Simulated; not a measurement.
## Molecular dynamics of H$_{15}$O$_{8}$

Input:

```yaml
accuracy: low
crystal:
  lattice:
    - [4.6779, 0.0, 0.0]
    - [0.0, 4.6779, 0.0]
    - [0.0, 0.0, 6.8029]
  atoms:
    - { symbol: H, position: [0.0, 0.1637, 0.3182] }
    - { symbol: H, position: [0.3363, 0.0, 0.0682] }
    - { symbol: H, position: [0.5, 0.3363, 0.8182] }
    - { symbol: H, position: [0.6637, 0.0, 0.0682] }
    - { symbol: H, position: [0.5, 0.8363, 0.4318] }
    - { symbol: H, position: [0.3363, 0.5, 0.1818] }
    - { symbol: H, position: [0.5, 0.1637, 0.4318] }
    - { symbol: H, position: [0.1637, 0.0, 0.6818] }
    - { symbol: O, position: [0.0, 0.0, 0.2299] }
    - { symbol: O, position: [0.0, 0.5, 0.4799] }
    - { symbol: O, position: [0.0, 0.5, 0.0201] }
    - { symbol: O, position: [0.0, 0.0, 0.7701] }
    - { symbol: H, position: [0.5, 0.6637, 0.8182] }
    - { symbol: H, position: [0.0, 0.8363, 0.3182] }
    - { symbol: H, position: [0.1637, 0.5, 0.5682] }
    - { symbol: H, position: [0.0, 0.3363, 0.9318] }
    - { symbol: H, position: [0.8363, 0.0, 0.6818] }
    - { symbol: H, position: [0.0, 0.6637, 0.9318] }
    - { symbol: H, position: [0.6637, 0.5, 0.1818] }
    - { symbol: O, position: [0.5, 0.5, 0.7299] }
    - { symbol: O, position: [0.5, 0.0, 0.9799] }
    - { symbol: O, position: [0.5, 0.0, 0.5201] }
    - { symbol: O, position: [0.5, 0.5, 0.2701] }
basis:
  ecutwfc: 420.0
kpoints:
  mp_grid: { grid: [2, 2, 2] }
hamiltonian:
  xc: pbe
  dispersion: d3bj
scf:
  occupations: { method: fermi_dirac, width: 0.05 }
  lower_state_search: "off"
md:
  timestep: 0.75
  n_steps: 320
  ensemble: nve
  temperature: 1800.0
  initial_velocities: maxwell_boltzmann
  seed: 695179
```

Launched with:

```bash
$ dft run input.yaml --threads 1 --pin off --max-ram 3072MiB --backend cpu --events-out ev --progress --plain --runs-dir out
```

It starts from an unrelaxed structure (largest force component 0.70 eV/Å).

Output, in part (step lines):

```
md step     0: t =     0.00 fs  T =  1800.0 K  F+E_penalty+E_count = -4778.92589140 eV  E_kin = 5.118696 eV  conserved = -4773.80719544 eV  (15 SCF iters)
[... lines left out ...]
```

The steps, from the saved trajectory:

| time (fs) | T (K) | potential energy less start (eV) | conserved less start (meV/atom) |
| --- | --- | --- | --- |
| 0.0 | 1800 | 0.000 | 0.00 |
| 7.5 | 1080 | 2.073 | 1.13 |
| 15.0 | 670 | 3.282 | 3.00 |
| 22.5 | 1020 | 2.270 | 2.22 |
| 30.0 | 933 | 2.497 | 1.39 |
| 37.5 | 742 | 3.051 | 1.85 |
| 45.0 | 584 | 3.525 | 2.91 |
| 52.5 | 757 | 3.001 | 1.55 |
| 60.0 | 661 | 3.297 | 2.55 |
| 67.5 | 743 | 3.050 | 1.95 |
| 75.0 | 804 | 2.882 | 2.13 |
| 82.5 | 677 | 3.251 | 2.57 |
| 90.0 | 786 | 2.927 | 1.90 |
| 97.5 | 854 | 2.735 | 1.99 |
| 105.0 | 805 | 2.886 | 2.41 |
| 112.5 | 704 | 3.176 | 2.58 |
| 120.0 | 747 | 3.049 | 2.42 |
| 127.5 | 911 | 2.584 | 2.41 |
| 135.0 | 895 | 2.617 | 1.91 |
| 142.5 | 921 | 2.542 | 1.81 |
| 150.0 | 830 | 2.823 | 2.78 |
| 157.5 | 1061 | 2.152 | 2.15 |
| 165.0 | 1076 | 2.100 | 1.79 |
| 172.5 | 810 | 2.880 | 2.80 |
| 180.0 | 889 | 2.635 | 1.95 |
| 187.5 | 671 | 3.258 | 2.07 |
| 195.0 | 678 | 3.238 | 2.04 |
| 202.5 | 758 | 3.012 | 2.09 |
| 210.0 | 667 | 3.281 | 2.60 |
| 217.5 | 907 | 2.584 | 1.97 |
| 225.0 | 915 | 2.563 | 1.96 |
| 232.5 | 870 | 2.691 | 1.95 |
| 240.0 | 882 | 2.662 | 2.25 |

All steps were run. The conserved energy stayed within 3.5 meV per atom of its start (net change 2.3 meV per atom), so there is no drift, though single steps change it by up to 41 meV in the whole system, a sign of fast motions only just resolved. The temperature averaged 0.48 of the 1800 K drawn at the start: a run that starts near a minimum puts about half its kinetic energy into the potential. A run of 0.24 ps of so small a system gives no equilibrium averages. Limits of this set-up: coarse k mesh, odd electron count without spin, low accuracy level.

Mean squared displacements from the first frame to the last, about the centre of mass: H 1.93 Å², O 0.24 Å².

Last frame:

```xyz
23
Lattice="4.6779 0.0000 0.0000 0.0000 4.6779 0.0000 0.0000 0.0000 6.8029" Properties=species:S:1:pos:R:3
H -0.053 1.550 2.649
H 1.099 -0.103 -0.334
H 2.741 1.394 4.835
H 2.076 0.961 0.546
H 3.107 4.661 4.214
H 1.878 2.143 2.175
H 3.469 0.203 2.879
H -0.662 -1.205 5.378
O 0.372 0.201 2.231
O 0.115 2.584 2.880
O -0.036 2.052 -0.273
O -0.450 -0.210 5.401
H 1.880 2.480 4.030
H 1.188 4.578 2.826
H -0.318 2.827 3.754
H -0.489 2.088 7.442
H 3.844 -0.065 6.417
H 0.877 2.164 6.583
H 2.316 3.405 1.360
O 2.229 2.256 4.962
O 2.010 0.005 6.929
O 2.626 -0.066 3.356
O 2.567 2.448 1.462
```

The run took 9.4 min on 1 thread of Intel(R) Xeon(R) 6975P-C (Granite Rapids) (shared host), peak memory 0.43 GiB.
